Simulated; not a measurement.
**VBrO: energy against volume**

Aim, for VBrO: follow energy and moments against volume.

Computed with an electronic-structure code (DFT PBE+U, scalar-relativistic, plane waves, PAW, unless a step's input says otherwise).

**1. The system as given**

It takes space group Pmmn (No. 59, orthorhombic). The conventional cell has a = 3.380 Å, b = 3.775 Å, c = 8.425 Å, α = 90.00°, β = 90.00°, γ = 90.00°. V (site symmetry mm2) is surrounded by 4 O at 1.97 to 2.07 Å and 2 Br at 2.53 Å. Br (site symmetry mm2) has 2 V at 2.53 Å as nearest neighbours. O (site symmetry mm2) is surrounded by 4 V at 1.97 to 2.07 Å.

Structure file:

```xyz
6
Lattice="3.3800 0.0000 0.0000 0.0000 3.7750 0.0000 0.0000 0.0000 8.4250" Properties=species:S:1:pos:R:3 pbc="T T T"
V     1.6900    1.8875    0.8762
V     0.0000    0.0000    7.5488
Br    0.0000    1.8875    2.7634
Br    1.6900    0.0000    5.6616
O     0.0000    1.8875    8.1133
O     1.6900    0.0000    0.3117
```

Source of the structure: the Crystallography Open Database. It is taken as it stands there.

**2. The base run, which the others are set against**

The input, input.yaml:

```yaml
crystal:
  lattice:
    - [3.38, 0.0, 0.0]
    - [0.0, 3.775, 0.0]
    - [0.0, 0.0, 8.425]
  atoms:
    - { symbol: V, position: [0.5, 0.5, 0.104], spin: 1.69 }
    - { symbol: V, position: [0.0, 0.0, 0.896], spin: 1.69 }
    - { symbol: Br, position: [0.0, 0.5, 0.328] }
    - { symbol: Br, position: [0.5, 0.0, 0.672] }
    - { symbol: O, position: [0.0, 0.5, 0.963] }
    - { symbol: O, position: [0.5, 0.0, 0.037] }
basis:
  ecutwfc: 420
kpoints:
  mp_grid: { grid: [8, 8, 4] }
hamiltonian:
  xc: pbe
  hubbard: { sites: [{ species: V, l: d, u_eff: 3.25 }] }
scf:
  occupations: { method: gaussian, width: 0.02 }
output:
  forces: true
  stress: true
  eigenvalues: true
  populations: true
  write_density: true
  write_potential: true
  elf: true
  volumetric_format: npy
magnetization:
  spin_polarized: true
```

Its results, from an earlier run: -2087.8023 eV/atom at zero smearing, pressure 5.91 GPa, largest force 0.829 eV/Å, gap on the mesh 1.51 eV, site moments V +1.54 (×2) μB, in 29 SCF cycles and 4.5 min.

**3. V/V0 = 1.04, start: ferromagnetic**

The input, input.yaml:

```yaml
crystal:
  lattice:
    - [3.4244787849, 0.0, 0.0]
    - [0.0, 3.8246767494, 0.0]
    - [0.0, 0.0, 8.5358679772]
  atoms:
    - { symbol: V, position: [0.5, 0.5, 0.104], spin: 2.0 }
    - { symbol: V, position: [0.0, 0.0, 0.896], spin: 2.0 }
    - { symbol: Br, position: [0.0, 0.5, 0.328] }
    - { symbol: Br, position: [0.5, 0.0, 0.672] }
    - { symbol: O, position: [0.0, 0.5, 0.963] }
    - { symbol: O, position: [0.5, 0.0, 0.037] }
basis:
  ecutwfc: 420
kpoints:
  mp_grid: { grid: [8, 8, 4] }
hamiltonian:
  xc: pbe
  hubbard: { sites: [{ species: V, l: d, u_eff: 3.25 }] }
scf:
  occupations: { method: gaussian, width: 0.02 }
output:
  forces: true
  stress: true
  eigenvalues: true
  populations: true
magnetization:
  spin_polarized: true
```

Run with:

```bash
> dft run input.yaml --threads 1 --pin off --max-ram 2560MiB --backend cpu --events-out ev --progress --plain --runs-dir out
```

Log:

```text
Warning: RAYON_NUM_THREADS=1 ignored (pool sized by the plan → 1); use --threads N
V: projections on atomic orbitals take those of the free atom [Ne] 3s2 3p6 3d3 4s2, of charge +0.00 (hamiltonian.pseudopotentials.projection_atoms); the dataset's partial waves leave at most 5.8e-7 of an orbital's norm unspanned inside its sphere
Br: projections on atomic orbitals take those of the free atom [Ar 3d10] 4s2 4p5, of charge +0.00 (hamiltonian.pseudopotentials.projection_atoms); the dataset's partial waves leave at most 2.8e-6 of an orbital's norm unspanned inside its sphere
O: projections on atomic orbitals take those of the free atom [He] 2s2 2p4, of charge +0.00 (hamiltonian.pseudopotentials.projection_atoms); the dataset's partial waves leave at most 1.9e-8 of an orbital's norm unspanned inside its sphere
Engine: dft, aarch64-unknown-linux-gnu
Pseudopotentials: kind: paw
Pseudopotential: V, paw, valence charge 13, recommended cutoff 420 eV (normal), V.paw
Pseudopotential: Br, paw, valence charge 7, recommended cutoff 420 eV (normal), Br.paw
Pseudopotential: O, paw, valence charge 6, recommended cutoff 420 eV (normal), O.paw
Functional definition: PBE
  parameter kappa = 0.804
  parameter beta = 0.06672455060314922
  exchange = pbe_x(kappa = kappa, mu = beta*pi^2/3)
  correlation = pbe_c(beta = beta)
Crystal: 6 atoms, lattice volume = 111.799 Å³
Basis set: ecut = 420 eV, 2187 PW (Γ), exchange–correlation on 48×54×120 points (8 copies of the dense FFT grid, shifted against one another)
Bands: 34, of which v1, the nominal top of the filled ones, is band 26 counted from 1 (25 counted from 0)
Symmetry: 8 space group operations
Space group: Pmmn (ITA 59), of the structure as read, at distance tolerance 4.8e-5 Å
Magnetic group: BNS 59.405 (UNI 503), of the structure as read, at distance tolerance 4.8e-5 Å
k-points: 75 of 256
Non-local potential: V, projectors of the file, l = 0: 3, l = 1: 2, l = 2: 3, l = 3: 1
Non-local potential: Br, projectors of the file, l = 0: 2, l = 1: 2, l = 2: 2
Non-local potential: O, projectors of the file, l = 0: 2, l = 1: 2, l = 2: 1
PAW form: soft (Blöchl's): semilocal exchange-correlation on the pseudo side does not see the compensation charge
PAW one-centre angular grid: V, 590 points (default); XC on 64 Gauss nodes
PAW one-centre angular grid: Br, 110 points (default); XC on 64 Gauss nodes
PAW one-centre angular grid: O, 110 points (default); XC on 64 Gauss nodes
Initial density: superposition of atomic densities (chi_scale 0.1, normalization cell, long waves kept (reshape's long-wave potential 0.07 eV rms))
Starting moments: Σ|m| = 4 μB on 2 of 6 sites
Initial wavefunctions: pseudopotential atomic-orbital guess
Functional: x = pbe(κ = 0.804, μ = 0.2195149727645171), c = pbe(β = 0.06672455060314922)
SCF iter   1: F=—  HF=-12525.729939 eV  |F-HF|=—  |Δ(HF+E_count)|=         —  Δρ=6.81e-2 (↑6.81e-2 ↓2.61e-2)  dr2=1.69e1  dr2_m=7.87e-1  M=4.000 μB ∫|m|=6.109 μB  β_m=1.00  ethr=3.10e-3  ⟨swp⟩=6.7  Hψ=21321  notcnv=0
preconditioner: auto → Kerker (q_TF=auto, 2.402 Å⁻¹)  [metal: Δε(μ)=0.005 eV  Ē_g=8.054 eV  σ=0.020 eV  W_gap=0.15  n_scr=26 (ndim 8)  ℏωp=21.1 eV  f_vac=0.043  D(μ)=5.07/eV (n_scr^D=42)]
spin=Collinear: Kerker preconditioning applied to the charge; magnetization (m = ρ↑ − ρ↓) channel mixes plain (no charge-response kernel on spin).
SCF iter   2: F=—  HF=-12525.164619 eV  |F-HF|=—  |Δ(HF+E_count)|=   5.65e-1  Δρ=1.89e-2 (↑1.89e-2 ↓1.59e-2)  dr2=2.38e0  dr2_m=8.24e-2  M=4.000 μB ∫|m|=5.599 μB  β_m=0.30  ethr=3.10e-3  ⟨swp⟩=3.2  Hψ=11310  notcnv=0  defer=303
SCF iter   3: F=—  HF=-12525.485384 eV  |F-HF|=—  |Δ(HF+E_count)|=   3.21e-1  Δρ=1.78e-2 (↑1.78e-2 ↓1.11e-2)  dr2=1.01e0  dr2_m=9.91e-2  M=4.000 μB ∫|m|=5.357 μB  β_m=0.30  ethr=3.10e-3  ⟨swp⟩=2.0  Hψ=5809  notcnv=0  defer=303
SCF iter   4: F=—  HF=-12525.697432 eV  |F-HF|=—  |Δ(HF+E_count)|=   2.12e-1  Δρ=1.42e-2 (↑1.42e-2 ↓7.80e-3)  dr2=1.57e-1  dr2_m=1.02e-1  M=4.000 μB ∫|m|=5.117 μB  β_m=0.30  ethr=1.94e-3  ⟨swp⟩=2.6  Hψ=8653  notcnv=0  defer=314
SCF iter   5: F=—  HF=-12525.935929 eV  |F-HF|=—  |Δ(HF+E_count)|=   2.38e-1  Δρ=1.27e-2 (↑1.27e-2 ↓7.14e-3)  dr2=6.46e-2  dr2_m=9.16e-2  M=4.000 μB ∫|m|=4.992 μB  β_m=0.30  ethr=3.01e-4  ⟨swp⟩=2.2  Hψ=7699  notcnv=0  defer=314
SCF iter   6: F=—  HF=-12526.193773 eV  |F-HF|=—  |Δ(HF+E_count)|=   2.58e-1  Δρ=1.51e-2 (↑1.51e-2 ↓7.05e-3)  dr2=6.46e-2  dr2_m=1.12e-1  M=4.000 μB ∫|m|=4.837 μB  β_m=0.30  ethr=1.24e-4  ⟨swp⟩=2.8  Hψ=8570  notcnv=0  defer=307
SCF iter   7: F=—  HF=-12526.471498 eV  |F-HF|=—  |Δ(HF+E_count)|=   2.78e-1  Δρ=1.12e-2 (↑1.12e-2 ↓6.52e-3)  dr2=2.39e-2  dr2_m=7.50e-2  M=4.000 μB ∫|m|=4.722 μB  β_m=0.30  ethr=1.24e-4  ⟨swp⟩=2.5  Hψ=7663  notcnv=0  defer=310
SCF iter   8: F=—  HF=-12526.649457 eV  |F-HF|=—  |Δ(HF+E_count)|=   1.78e-1  Δρ=7.71e-3 (↑5.51e-3 ↓7.71e-3)  dr2=1.04e-2  dr2_m=4.26e-2  M=4.000 μB ∫|m|=4.650 μB  β_m=0.30  ethr=4.59e-5  ⟨swp⟩=2.7  Hψ=10281  notcnv=0  defer=328
SCF iter   9: F=—  HF=-12526.754357 eV  |F-HF|=—  |Δ(HF+E_count)|=   1.05e-1  Δρ=6.68e-3 (↑6.68e-3 ↓4.97e-3)  dr2=8.21e-3  dr2_m=3.36e-2  M=4.000 μB ∫|m|=4.550 μB  β_m=0.30  ethr=2.00e-5  ⟨swp⟩=2.5  Hψ=9502  notcnv=0  defer=322
SCF iter  10: F=—  HF=-12526.818450 eV  |F-HF|=—  |Δ(HF+E_count)|=   6.41e-2  Δρ=5.49e-3 (↑5.49e-3 ↓4.03e-3)  dr2=6.56e-3  dr2_m=2.25e-2  M=4.000 μB ∫|m|=4.485 μB  β_m=0.30  ethr=1.58e-5  ⟨swp⟩=2.5  Hψ=8089  notcnv=0  defer=322
SCF iter  11: F=—  HF=-12526.856290 eV  |F-HF|=—  |Δ(HF+E_count)|=   3.78e-2  Δρ=4.39e-3 (↑4.39e-3 ↓3.21e-3)  dr2=2.67e-3  dr2_m=1.47e-2  M=4.000 μB ∫|m|=4.437 μB  β_m=0.30  ethr=1.26e-5  ⟨swp⟩=2.7  Hψ=9199  notcnv=0  defer=323
Mixer restart at iter 11: flushing history
spin-set hold released at iteration 11 (site moments contracting): the magnetisation degrees of freedom join the quasi-Newton model from the next iteration; the mixer history was flushed
SCF iter  12: F=—  HF=-12526.878699 eV  |F-HF|=—  |Δ(HF+E_count)|=   2.24e-2  Δρ=3.63e-3 (↑3.63e-3 ↓2.63e-3)  dr2=2.24e-3  dr2_m=9.96e-3  M=4.000 μB ∫|m|=4.397 μB  β_m=0.60  ethr=5.13e-6  ⟨swp⟩=2.2  Hψ=7887  notcnv=0  defer=327
SCF iter  13: F=—  HF=-12526.912917 eV  |F-HF|=—  |Δ(HF+E_count)|=   3.42e-2  Δρ=9.65e-4 (↑9.65e-4 ↓7.76e-4)  dr2=4.95e-4  dr2_m=6.34e-4  M=4.000 μB ∫|m|=4.260 μB  β_m=0.82  ethr=4.32e-6  ⟨swp⟩=2.7  Hψ=10690  notcnv=0  defer=327
SCF iter  14: F=—  HF=-12526.914025 eV  |F-HF|=—  |Δ(HF+E_count)|=   1.11e-3  Δρ=3.53e-4 (↑3.53e-4 ↓1.16e-4)  dr2=1.93e-4  dr2_m=4.12e-5  M=4.000 μB ∫|m|=4.232 μB  β_m=0.87  ethr=9.53e-7  ⟨swp⟩=2.4  Hψ=10393  notcnv=0  defer=349
SCF iter  15: F=—  HF=-12526.914099 eV  |F-HF|=—  |Δ(HF+E_count)|=   7.38e-5  Δρ=1.80e-4 (↑1.80e-4 ↓9.14e-5)  dr2=8.20e-5  dr2_m=3.62e-6  M=4.000 μB ∫|m|=4.226 μB  β_m=0.77  ethr=3.72e-7  ⟨swp⟩=2.1  Hψ=9414  notcnv=0  defer=357
SCF iter  16: F=—  HF=-12526.914090 eV  |F-HF|=—  |Δ(HF+E_count)|=   8.38e-6  Δρ=7.42e-5 (↑5.83e-5 ↓7.42e-5)  dr2=2.59e-5  dr2_m=5.63e-7  M=4.000 μB ∫|m|=4.225 μB  β_m=0.79  ethr=1.58e-7  ⟨swp⟩=2.6  Hψ=8737  notcnv=0  defer=357
SCF iter  17: F=—  HF=-12526.914091 eV  |F-HF|=—  |Δ(HF+E_count)|=   3.42e-7  Δρ=3.02e-5 (↑3.02e-5 ↓2.14e-5)  dr2=1.09e-5  dr2_m=1.69e-7  M=4.000 μB ∫|m|=4.226 μB  β_m=0.81  ethr=4.98e-8  ⟨swp⟩=2.0  Hψ=6591  notcnv=0  defer=357
SCF iter  18: F=—  HF=-12526.914090 eV  |F-HF|=—  |Δ(HF+E_count)|=   4.93e-7  Δρ=8.62e-6 (↑8.62e-6 ↓6.97e-6)  dr2=2.12e-6  dr2_m=1.64e-8  M=4.000 μB ∫|m|=4.226 μB  β_m=0.90  ethr=2.09e-8  ⟨swp⟩=2.2  Hψ=6904  notcnv=0  defer=357
SCF iter  19: F=—  HF=-12526.914090 eV  |F-HF|=—  |Δ(HF+E_count)|=   1.02e-7  Δρ=5.35e-6 (↑5.13e-6 ↓5.35e-6)  dr2=4.00e-7  dr2_m=2.82e-9  M=4.000 μB ∫|m|=4.227 μB  β_m=0.95  ethr=4.08e-9  ⟨swp⟩=2.0  Hψ=6047  notcnv=0  defer=357
iter 20 met the thresholds in force, and the SCF goes on: an eigenvalue changes by 0.89 meV, over its tolerance of 0.50 meV (output.eigenvalues, Limitations)
SCF iter  20: F=-12526.914090 eV  HF=-12526.914090 eV  |F-HF|=3.85e-8  |Δ(HF+E_count)|=   3.00e-8  Δρ=3.95e-6 (↑3.95e-6 ↓1.67e-6)  dr2=5.64e-8  dr2_m=1.82e-9  M=4.000 μB ∫|m|=4.227 μB  β_m=0.98  ethr=1.92e-10  ⟨swp⟩=8.9  Hψ=21753  notcnv=0
SCF iter  21: F=-12526.914090 eV  HF=-12526.914090 eV  |F-HF|=3.98e-10  |Δ(HF+E_count)|=   1.89e-9  Δρ=5.19e-7 (↑5.19e-7 ↓4.77e-7)  dr2=1.12e-9  dr2_m=5.43e-11  M=4.000 μB ∫|m|=4.227 μB  ethr=1.08e-10  ⟨swp⟩=2.1  Hψ=15156  notcnv=0
SCF 1 converged in 21 iterations: F = -12526.914090 eV  dr2 = 1.12e-9
Symmetry: 4 space group operations
k-points: 75 of 256 (time reversal used)
Initial density: read from a saved state, or passed on in memory by an earlier SCF of this step, an earlier step, the calling program or the single point that the run made first
Starting moments: Σ|m| = 4 μB on 2 of 6 sites; this step starts from the density that it was given
Initial wavefunctions: those read from a saved state, or passed on in memory by an earlier step or the calling program
iter 1 solved again at ethr=2.15e-12 eV; its pass at ethr=1.92e-6 eV (dr2=1.12e-9 eV) is discarded
SCF iter   1: F=—  HF=-12526.914090 eV  |F-HF|=—  |Δ(HF+E_count)|=         —  Δρ=5.18e-7 (↑5.18e-7 ↓4.78e-7)  dr2=1.12e-9  dr2_m=5.44e-11  M=4.000 μB ∫|m|=4.227 μB  ethr=2.15e-12  ⟨swp⟩=1.0  Hψ=24456  notcnv=0
preconditioner: auto → Resta (q_TF=auto, 2.402 Å⁻¹)  ε∞=6.1  [insulator: Δε(μ)=1.533 eV  Ē_g=9.327 eV  σ=0.020 eV  W_gap=1.00  n_scr=26 (ndim 8)  ℏωp=21.1 eV  f_vac=0.078  D(μ)=0.00/eV (n_scr^D=0)  ε∞_Penn≈6.1]
spin=Collinear: Resta preconditioning applied to the charge; magnetization (m = ρ↑ − ρ↓) channel mixes plain (no charge-response kernel on spin).
SCF iter   2: F=—  HF=-12526.914089 eV  |F-HF|=—  |Δ(HF+E_count)|=   1.06e-6  Δρ=4.27e-5 (↑4.27e-5 ↓2.69e-5)  dr2=3.08e-6  dr2_m=2.42e-7  M=4.000 μB ∫|m|=4.227 μB  ethr=1.92e-6  ⟨swp⟩=1.0  Hψ=16539  notcnv=0
SCF iter   3: F=—  HF=-12526.914090 eV  |F-HF|=—  |Δ(HF+E_count)|=   8.88e-7  Δρ=3.54e-6 (↑2.68e-6 ↓3.54e-6)  dr2=4.62e-8  dr2_m=4.11e-9  M=4.000 μB ∫|m|=4.226 μB  ethr=1.92e-10  ⟨swp⟩=2.0  Hψ=11565  notcnv=0
SCF iter   4: F=-12526.914090 eV  HF=-12526.914090 eV  |F-HF|=1.64e-11  |Δ(HF+E_count)|=   1.69e-7  Δρ=9.22e-8 (↑9.22e-8 ↓7.75e-8)  dr2=3.54e-11  dr2_m=7.40e-13  M=4.000 μB ∫|m|=4.227 μB  ethr=1.24e-10  ⟨swp⟩=1.0  Hψ=10800  notcnv=0
an SCF along what the orbitals of the run's state read of its open shells (or to have them read: on a GPU, or by another smearing), with 4 of the crystal's symmetry operations given up, reached no lower state that the run goes on to. This is no proof of a minimum
k-points: 90 of 256
iter 1 solved again at ethr=2.15e-12 eV; its pass at ethr=1.92e-6 eV (dr2=1.12e-9 eV) is discarded
SCF iter   1: F=—  HF=-12526.914090 eV  |F-HF|=—  |Δ(HF+E_count)|=         —  Δρ=5.18e-7 (↑5.18e-7 ↓4.78e-7)  dr2=1.12e-9  dr2_m=5.44e-11  M=4.000 μB ∫|m|=4.227 μB  ethr=2.15e-12  ⟨swp⟩=1.0  Hψ=29414  notcnv=0
spin=Collinear: Resta preconditioning applied to the charge; magnetization (m = ρ↑ − ρ↓) channel mixes plain (no charge-response kernel on spin).
SCF iter   2: F=—  HF=-12526.914089 eV  |F-HF|=—  |Δ(HF+E_count)|=   5.47e-7  Δρ=2.23e-5 (↑2.23e-5 ↓1.52e-5)  dr2=8.90e-7  dr2_m=8.45e-8  M=4.000 μB ∫|m|=4.227 μB  ethr=1.92e-6  ⟨swp⟩=1.0  Hψ=19887  notcnv=0
SCF iter   3: F=-12526.914090 eV  HF=-12526.914090 eV  |F-HF|=6.15e-10  |Δ(HF+E_count)|=   4.67e-7  Δρ=2.71e-6 (↑2.71e-6 ↓1.84e-6)  dr2=1.03e-8  dr2_m=3.74e-9  M=4.000 μB ∫|m|=4.227 μB  ethr=1.92e-10  ⟨swp⟩=1.0  Hψ=12960  notcnv=0
an SCF along what the orbitals of the run's state read of its open shells (or to have them read: on a GPU, or by another smearing), with 4 of the crystal's symmetry operations given up (90 k-points in place of 75), reached no lower state that the run goes on to. This is no proof of a minimum
SCF converged after 21 iterations
an eigenvalue changed by more than its tolerance at an iteration that met the thresholds in force, so the SCF went on 1 time: the last check found none over its tolerance
Magnetization: 4.0000 μB (28.0000 up, 24.0000 down)
Absolute magnetization: 4.2252 μB (∫|ρ↑−ρ↓|, with the PAW one-centre terms)
Spin contamination: 0.0305 ħ² per cell (⟨S²⟩ above its minimum at these occupations)
Per-site moments (μB) at R_I (Å): [(1.5664330318945534, 0.8233598451180828), (1.5664330318945534, 0.8233598451180827), (-0.023904188649867923, 1.0587388792284476), (-0.02390418864986809, 1.0587388792284478), (-0.015054345203826622, 0.8233598451180827), (-0.0150543452038267, 0.8233598451180828)]
Free energy (F): -12526.914090 eV
Harris-Foulkes:  -12526.914090 eV  (|F-HF|=3.98e-10)
Internal energy: -12526.914090 eV  (E = F + TS)
E sigma→0 (E₀):  -12526.914090 eV
Fermi energy:    6.709785 eV
--- Per-component energies (eV) ---
  E_band       = -610.216136
  E_kinetic    = 1282.926490
  E_local      = -7094.694339  (includes V_loc(G=0)·N_el)
  E_nonlocal   = 148.029006
  E_hartree    = 3134.158553
  E_xc         = -934.772231
  E_vxc        = -722.382095  (∫ρ·V_xc dr)
  E_hubbard    = 3.433739  (on-site DFT+U / exact-exchange correction)
  E_vhub       = -3.818923  (the Hubbard potential's part of the band-sum identity)
  E_paw        = -7035.331042  (= ΣΔE_a)
  E_vpaw       = -488.600048  (= ΣTr[D̂ρ^β])
  E_aug_tail   = 0.005480  (compensation charges beyond the density's cutoff)
  E_ewald      = -2030.669747
  E_smearing   = -0.000000  (= −TS)
  E_closure    = 0.000000  (closes the sum)
  Σ components = -12526.914090   (vs F -12526.914090, Δ=0.00e0)
--- Forces (eV/Å), atoms counted from 1 ---
  atom   1  V     -0.00000000     0.00000000     0.58035505
  atom   2  V      0.00000000    -0.00000000    -0.58035505
  atom   3  Br     0.00000000    -0.00000000    -0.24356778
  atom   4  Br    -0.00000000     0.00000000     0.24356778
  atom   5  O      0.00000000     0.00000000    -0.17907173
  atom   6  O     -0.00000000    -0.00000000     0.17907173
  max |Σ_I F_I| component: 2.22e-16 eV/Å
--- Stress (GPa, compression-positive) ---
        2.287380       0.000000      -0.000000
        0.000000       1.478882       0.000000
       -0.000000       0.000000       1.348763
  P = ⅓ Tr σ = 1.7050 GPa (17.050 kbar)
--- Band table (eV; the first three rows and the last of 150) ---
  k-point 0 ↑: bands = ["-59.1943", "-59.1741", "-33.1330", "-33.1328", "-33.0599", "-33.0595", "-32.8297", "-32.7746", "-12.7991", "-11.5494", "-8.2904", "-8.1142", "0.1034", "0.5188", "1.1401", "1.6036", "2.9960", "3.1449", "3.6579", "3.6611", "4.0715", "4.1852", "4.5232", "4.6749", "4.7782", "4.9652", "5.2597", "5.6723", "8.4176", "8.6648", "8.8016", "9.2976", "9.3253", "9.6067"]
  k-point 1 ↑: bands = ["-59.1943", "-59.1741", "-33.1330", "-33.1328", "-33.0599", "-33.0595", "-32.8297", "-32.7746", "-12.7988", "-11.5494", "-8.3116", "-8.0910", "0.0584", "0.5187", "1.1402", "1.6693", "3.0648", "3.1393", "3.6572", "3.6611", "3.9962", "4.1819", "4.5231", "4.6719", "4.8392", "4.9707", "5.1975", "5.6024", "8.3786", "8.7048", "8.7538", "9.2481", "9.3874", "9.6749"]
  k-point 2 ↑: bands = ["-59.1943", "-59.1741", "-33.1330", "-33.1328", "-33.0599", "-33.0595", "-32.8297", "-32.7745", "-12.7986", "-11.5494", "-8.3290", "-8.0716", "0.0168", "0.5186", "1.1403", "1.7302", "3.1339", "3.1568", "3.6566", "3.6611", "3.8972", "4.1785", "4.5231", "4.6690", "4.9372", "4.9761", "5.0983", "5.5370", "8.3474", "8.7203", "8.7371", "9.2262", "9.4218", "9.7193"]
  k-point 74 ↓: bands = ["-57.2532", "-57.2532", "-31.4794", "-31.4794", "-31.2779", "-31.2779", "-30.6140", "-30.6140", "-11.7429", "-11.7429", "-7.6007", "-7.6007", "0.1611", "0.1611", "2.4471", "2.4471", "2.5914", "2.5914", "2.7504", "2.7504", "3.8321", "3.8321", "4.1774", "4.1774", "8.6354", "8.6354", "9.9460", "9.9460", "10.0463", "10.0463", "10.5590", "10.5590", "10.8752", "10.8752"]
Occupation matrices written to <dir>
--- Löwdin populations: 6 sites ---
  site symbol       q [e]    m [muB]
     0      V     11.7442     2.0378
     1      V     11.7442     2.0378
     2     Br      7.3073    -0.0302
     3     Br      7.3073    -0.0302
     4      O      6.8337    -0.0225
     5      O      6.8337    -0.0225
  spilling = 0.004412 (of n_electrons = 52.000000)
```

Wall time 4.5 min (1 thread of Arm Neoverse V2, shared host); peak memory 1.7 GiB.

This run gives -2087.8190 eV/atom at zero smearing, pressure 1.71 GPa, largest force 0.580 eV/Å and a gap of 1.53 eV on the mesh. Site moments in spheres: V +1.57 (×2) μB; cell moment 4.00 μB.

(Part 1 of 3 ends here.)
